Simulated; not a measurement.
# TePtSe: the cost of one run

Computed with an electronic-structure code (DFT PBEsol, scalar-relativistic, plane waves, PAW, unless a step's input says otherwise).

**1. The structure to begin with**

Symmetry: P3m1, No. 156, trigonal system. The conventional cell has a = 3.682 Å, b = 3.682 Å, c = 5.426 Å, α = 90.00°, β = 90.00°, γ = 120.00°. Pt (site symmetry 3m) is surrounded by 3 S at 2.44 Å and 3 Se at 2.51 Å. Se (site symmetry 3m) has 3 Pt at 2.51 Å as nearest neighbours. Around S (site symmetry 3m) lie 3 Pt at 2.44 Å.

Structure file:

```
CELL_PARAMETERS angstrom
3.68248 0.00000 0.00000
-1.84124 3.18912 0.00000
0.00000 0.00000 5.42638
ATOMIC_POSITIONS crystal
Pt 0.33333 0.66667 0.00807
Se 0.00000 0.00000 0.76167
S 0.66667 0.33333 0.23026
```

The structure comes from the Materials Project (structure only).

**2. One element swapped, cell strained: S → Te, first probe**

The change: Te takes all sites of S, and lengths are scaled by 1.055 as a first guess of the size; strain xx, yy, zz, yz, xz, xy = -1.0, -1.0, -1.0, +0.0, +0.0, +0.0 %.

Input file input.yaml:

```yaml
crystal:
  lattice:
    - [3.8471292932, 0.0, 0.0]
    - [-1.9235646466, 3.3317116996, 0.0]
    - [0.0, 0.0, 5.6689964862]
  atoms:
    - { symbol: Pt, position: [0.33333333, 0.66666667, 0.008069] }
    - { symbol: Se, position: [0.0, 0.0, 0.76167] }
    - { symbol: Te, position: [0.66666667, 0.33333333, 0.230261] }
basis:
  ecutwfc: 420
kpoints:
  mp_grid: { grid: [6, 6, 4] }
hamiltonian:
  xc: pbesol
scf:
  occupations: { method: gaussian, width: 0.1 }
output:
  forces: true
  stress: true
  eigenvalues: true
```

Launch:

```console
$ dft run input.yaml --threads 1 --pin off --max-ram 1331MiB --backend cpu --events-out ev --progress --plain --runs-dir out
```

Q: Estimate wall time and peak memory on 1 thread of an x86-64 CPU, shared host.

About 8.9 s, with a peak of 0.37 GiB.
